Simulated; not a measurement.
# Si (I4_1/amd): test of the smearing width

How much does the smearing width move the energy of Si (I4_1/amd)? The task is a test of the smearing width, for Si (I4_1/amd).

Program: the Python package of the program. Level of theory: DFT PBE, plane waves, PAW. These are calculated values, not measurements.

### 1 The structure

Symmetry: I4_1/amd, No. 141, tetragonal system. Conventional cell: a = 4.743 Å, b = 4.743 Å, c = 2.659 Å, α = 90.00°, β = 90.00°, γ = 90.00°. Si (site symmetry -4m2) has 6 Si at 2.46 to 2.66 Å as nearest neighbours.

si.cif, read by the script:

```cif
data_Si
_cell_length_a 3.607459
_cell_length_b 3.607459
_cell_length_c 3.607459
_cell_angle_alpha 97.80345
_cell_angle_beta 97.80345
_cell_angle_gamma 136.75657
_symmetry_space_group_name_H-M 'P 1'
_symmetry_Int_Tables_number 1
loop_
_symmetry_equiv_pos_as_xyz
'x, y, z'
loop_
_atom_site_label
_atom_site_type_symbol
_atom_site_fract_x
_atom_site_fract_y
_atom_site_fract_z
Si1 Si    0.250000    0.750000    0.500000
Si2 Si    0.500000    0.500000    0.000000
```

### 2 Script

smear.py

```python
'''Smearing width test for Si.'''

import warnings

import dft as az
from ase.io import read
import matplotlib.pyplot as plt


def main() -> None:
    warnings.simplefilter('ignore', az.DeckWarning)

    atoms = read('si.cif')
    xtal = az.Crystal.from_ase(atoms)

    job = (
        xtal.calculation()
        .functional(az.Functional.PBE)
        .pseudopotentials('paw')
        .basis(38 * az.Ry)
        .kpoints(14)
    )

    rows = []
    for value in [0.3, 0.2, 0.1, 0.05]:
        summary = job.occupations('fermi_dirac', width=value).run().report
        rows.append((value, summary['free_energy_ev'] / len(summary['lattice']['sites']), summary['n_iterations'], summary['n_kpoints']))

    print('  width (eV)   F/atom (eV)    iterations      k-points')
    for row in rows:
        print(f'{str(row[0]):>12s}  {row[1]:12.5f}  {row[2]:12d}  {row[3]:12d}')

    # differences from the last row
    for row in rows[:-1]:
        shift = 1000 * (row[1] - rows[-1][1])
        print(f'{row[0]}: {shift:+.2f} meV/atom' + ('  (within 1 meV)' if abs(shift) < 1 else ''))
    plt.figure(figsize=(4.5, 3))
    plt.plot([str(row[0]) for row in rows], [1000 * (row[1] - rows[-1][1]) for row in rows], 'o-')
    plt.xlabel('width (eV)')
    plt.ylabel('F - F(last) (meV/atom)')
    plt.tight_layout()
    plt.savefig('smear.png', dpi=100)


if __name__ == '__main__':
    main()
```

### 3 The input behind the calls

The package turns the script's settings into the engine's input (first run):

```yaml
crystal:
  lattice:
    - [3.607459, 0.0, 0.0]
    - [-2.6278518265618285, 2.471468230489047, 0.0]
    - [-0.48980357161377186, -1.2357340771350604, 3.353627019887953]
  atoms:
    - { symbol: Si, position: [0.25000000000000006, 0.75, 0.5] }
    - { symbol: Si, position: [0.5, 0.5, 0.0] }
basis:
  ecutwfc: 517.016338673772
kpoints:
  mp_grid:
    grid: [14, 14, 14]
hamiltonian:
  xc: pbe
  pseudopotentials:
    kind: paw
scf:
  occupations:
    method: fermi_dirac
    width: 0.3
```

### 4 Launch

Started as:

```console
$ python smear.py
```

Standard output:

```text
  width (eV)   F/atom (eV)    iterations      k-points
         0.3    -635.56843             6           244
         0.2    -635.53987             6           244
         0.1    -635.52249             6           244
        0.05    -635.51789             6           244
0.3: -50.54 meV/atom
0.2: -21.98 meV/atom
0.1: -4.60 meV/atom
```

Wall time 16 s (1 thread of Arm Neoverse V2, shared host); peak memory 0.49 GiB.

### 5 Inputs of later runs

The engine's inputs for the other runs:

Run 2, against run 1:

```diff
@@ -21 +21 @@
-    width: 0.3
+    width: 0.2
```

Run 3, against run 1:

```diff
@@ -21 +21 @@
-    width: 0.3
+    width: 0.1
```

Run 4, against run 1:

```diff
@@ -21 +21 @@
-    width: 0.3
+    width: 0.05
```

### 6 Run by run

The 4 runs, in the order started:

| run | width (eV) | energy from run 4 (meV/atom) | the same at zero width (meV/atom) | SCF cycles | CPU time (s) |
| --- | --- | --- | --- | --- | --- |
| 1 | 0.3 | -50.54 | -0.45 | 6 | 3.8 |
| 2 | 0.2 | -21.98 | -0.71 | 6 | 3.5 |
| 3 | 0.1 | -4.60 | -0.17 | 6 | 3.4 |
| 4 | 0.05 | 0.00 | 0.00 | 6 | 3.4 |

Energies are free energies F = E - TS of the smeared occupations. 

### 7 Outcome

| quantity | value |
| --- | --- |
| runs compared | 4 |
| last run but one, from the last | -4.60 meV/atom |
| within 5 meV/atom of the last run from | 0.1 |

What this shows: Going from 0.05 to 0.3 eV changes F by -50.5 meV an atom. With this scheme F falls roughly as the square of the width; the report's estimate for zero width (energy_sigma0_ev) moves by only -0.5 meV. Notes:
- A Fermi-Dirac width this large means warm electrons, whose thermal share enters the free energy.
- The narrowest width needs the finest mesh, so the last row is no converged reference.
- This isn't the structure that Si takes at ambient conditions. Whether this is the phase that is stable at ambient conditions was not tested.
